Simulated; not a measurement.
# Ge2Mo: what a guessed cell relaxes into

The task: take a trial cell of Ge2Mo to zero force and stress.

Computed with an electronic-structure code (DFT PBE, scalar-relativistic, plane waves, PAW, unless a step's input says otherwise).

### 1 The system as given

Symmetry: I4/mmm, No. 139, tetragonal system. Conventional cell: a = 3.320 Å, b = 3.320 Å, c = 8.186 Å, α = 90.00°, β = 90.00°, γ = 90.00°. Ge (site symmetry 4mm) has 5 Ge at 2.65 to 2.76 Å and 5 Mo at 2.70 to 2.77 Å as nearest neighbours. Around Mo (site symmetry 4/mmm) lie 10 Ge at 2.70 to 2.77 Å.

Structure file:

```xyz
3
Lattice="-1.6601 1.6601 4.0932 1.6601 -1.6601 4.0932 1.6601 1.6601 -4.0932" Properties=species:S:1:pos:R:3 pbc="T T T"
Ge    0.0000    0.0000    5.4167
Ge    0.0000    0.0000    2.7697
Mo    0.0000    0.0000    0.0000
```

The start is a polymorph listed in a database, not an invented cell.

### 2 A first look at the guess

The input, input.yaml:

```yaml
crystal:
  lattice:
    - [-1.66009641, 1.66009641, 4.09318972]
    - [1.66009641, -1.66009641, 4.09318972]
    - [1.66009641, 1.66009641, -4.09318972]
  atoms:
    - { symbol: Ge, position: [0.66167426, 0.66167426, 0.0] }
    - { symbol: Ge, position: [0.33832574, 0.33832574, 0.0] }
    - { symbol: Mo, position: [0.0, 0.0, 0.0] }
basis:
  ecutwfc: 420
kpoints:
  mp_grid: { grid: [8, 8, 8] }
hamiltonian:
  xc: pbe
scf:
  occupations: { method: gaussian, width: 0.1 }
  lower_state_search: "off"
output:
  forces: true
  stress: true
  eigenvalues: true
```

Launch:

```
dft run input.yaml --threads 1 --pin off --max-ram 2560MiB --backend cpu --events-out ev --progress --plain --runs-dir out
```

The log of the run (excerpt; [...] marks lines left out):

```text
Warning: RAYON_NUM_THREADS=1 ignored (pool sized by the plan → 1); use --threads N
[...]
Pseudopotentials: kind: paw
Pseudopotential: Ge, paw, valence charge 14, recommended cutoff 420 eV (normal), Ge.paw
Pseudopotential: Mo, paw, valence charge 14, recommended cutoff 420 eV (normal), Mo.paw
Functional definition: PBE
[...]
Crystal: 3 atoms, lattice volume = 45.122 Å³
Basis set: ecut = 420 eV, 897 PW (Γ), FFT grids on a1+a3, a2+a3, a3, exchange–correlation on 48×48×64 points (8 copies of the dense FFT grid, shifted against one another)
Bands: 26, of which v1, the nominal top of the filled ones, is band 21 counted from 1 (20 counted from 0)
Symmetry: 16 space group operations
Space group: I4/mmm (ITA 139), of the structure as read, at distance tolerance 3.6e-5 Å
k-points: 59 of 512
[...]
SCF iter   1: F=—  HF=-13546.396242 eV  |F-HF|=—  |Δ(HF+E_count)|=         —  Δρ=2.79e-3  dr2=2.55e-3  ethr=1.77e-3  ⟨swp⟩=5.3  Hψ=5963  notcnv=0
[...]
SCF iter   6: F=-13546.397629 eV  HF=-13546.397629 eV  |F-HF|=3.95e-9  |Δ(HF+E_count)|=   3.51e-8  Δρ=1.05e-5  dr2=3.14e-8  ethr=2.38e-10  ⟨swp⟩=5.4  Hψ=7220  notcnv=0
[...]
SCF converged after 6 iterations
Free energy (F): -13546.397629 eV
[...]
E sigma→0 (E₀):  -13546.396448 eV
Entropy (-TS):   -0.002361 eV (-0.787 meV/atom)
Fermi energy:    17.001585 eV
[...]
--- Forces (eV/Å), atoms counted from 1 ---
  atom   1  Ge     0.00000000     0.00000000     0.07849305
  atom   2  Ge     0.00000000    -0.00000000    -0.07849305
  atom   3  Mo    -0.00000000     0.00000000     0.00000000
[...]
--- Stress (GPa, compression-positive) ---
        3.224653       0.000000       0.000000
        0.000000       3.224653       0.000000
        0.000000       0.000000       5.007344
  P = ⅓ Tr σ = 3.8189 GPa (38.189 kbar)
--- Band table (eV; the first three rows and the last of 59) ---
  k-point 0: bands = ["-43.7859", "-17.9102", "-17.8625", "-17.8625", "-7.6453", "-7.6432", "-7.6268", "-7.5980", "-7.5980", "-7.5633", "-7.5579", "-7.5579", "-7.5571", "-7.5122", "3.5245", "11.1351", "12.4178", "14.4456", "14.7264", "14.7264", "17.4394", "19.8353", "20.6490", "20.6704", [...]
[...]
```

It took 4.5 s on 1 thread of AMD EPYC 7R43 (Zen 3), shared host; peak memory 0.41 GiB.

The probe gives pressure 3.8 GPa, largest force 0.08 eV/Å, gap on this mesh none (metal). The coarse relaxation is skipped.

### 3 Spin check on a coarse mesh

Edit input.yaml of step 2 so:

```diff
@@ -8,3 +8,3 @@
     - { symbol: Ge, position: [0.33832574, 0.33832574, 0.0] }
-    - { symbol: Mo, position: [0.0, 0.0, 0.0] }
+    - { symbol: Mo, position: [0.0, 0.0, 0.0], spin: 1.0 }
 basis:
@@ -22 +22,4 @@
   eigenvalues: true
+  populations: true
+magnetization:
+  spin_polarized: true
```

Launch:

```
dft run input.yaml --threads 1 --pin off --max-ram 2560MiB --backend cpu --events-out ev --progress --plain --runs-dir out
```

The log of the run (excerpt; [...] marks lines left out):

```text
[...]
SCF converged after 14 iterations
Magnetization: -0.0000 μB (21.0000 up, 21.0000 down)
Absolute magnetization: 0.0000 μB (∫|ρ↑−ρ↓|, with the PAW one-centre terms)
Spin contamination: 0.0000 ħ² per cell (⟨S²⟩ above its minimum at these occupations)
Per-site moments (μB) at R_I (Å): [(2.1219553510962338e-7, 1.091909641384002), (2.121955349142031e-7, 1.091909641384002), (-1.3145970311737824e-6, 1.1117287088284518)]
Free energy (F): -13546.397629 eV
[...]
E sigma→0 (E₀):  -13546.396448 eV
Entropy (-TS):   -0.002361 eV (-0.787 meV/atom)
Fermi energy:    17.001580 eV
[...]
--- Forces (eV/Å), atoms counted from 1 ---
  atom   1  Ge    -0.00000000     0.00000000     0.07850667
  atom   2  Ge     0.00000000    -0.00000000    -0.07850667
  atom   3  Mo    -0.00000000     0.00000000     0.00000000
[...]
--- Stress (GPa, compression-positive) ---
        3.224792       0.000000       0.000000
        0.000000       3.224792       0.000000
        0.000000       0.000000       5.006868
  P = ⅓ Tr σ = 3.8188 GPa (38.188 kbar)
--- Band table (eV; the first three rows and the last of 118) ---
  k-point 0 ↑: bands = ["-43.7859", "-17.9102", "-17.8625", "-17.8625", "-7.6454", "-7.6433", "-7.6269", "-7.5981", "-7.5981", "-7.5634", "-7.5581", "-7.5581", "-7.5573", "-7.5123", "3.5245", "11.1351", "12.4178", "14.4456", "14.7264", "14.7264", "17.4394", "19.8352", "20.6490", [...]
--- Löwdin populations: 3 sites ---
  site symbol       q [e]    m [muB]
     0     Ge     13.9641     0.0000
     1     Ge     13.9641     0.0000
     2     Mo     13.9580    -0.0000
  spilling = 0.002708 (of n_electrons = 42.000000)
```

Wall time 15 s (1 thread of AMD EPYC 7R43 (Zen 3), shared host); peak memory 0.44 GiB.

Site by site:

```csv
atom,Löwdin electrons
Ge1,13.96
Ge2,13.96
Mo3,13.96
```

The same cell is solved with trial moments on Mo. The largest site moment that stays is 0.00 μB and the cell's total 0.00 μB. The workflow keeps spin only above 0.25 μB on a site, so the next run goes without spin.

(Part 1 of 2 ends here.)
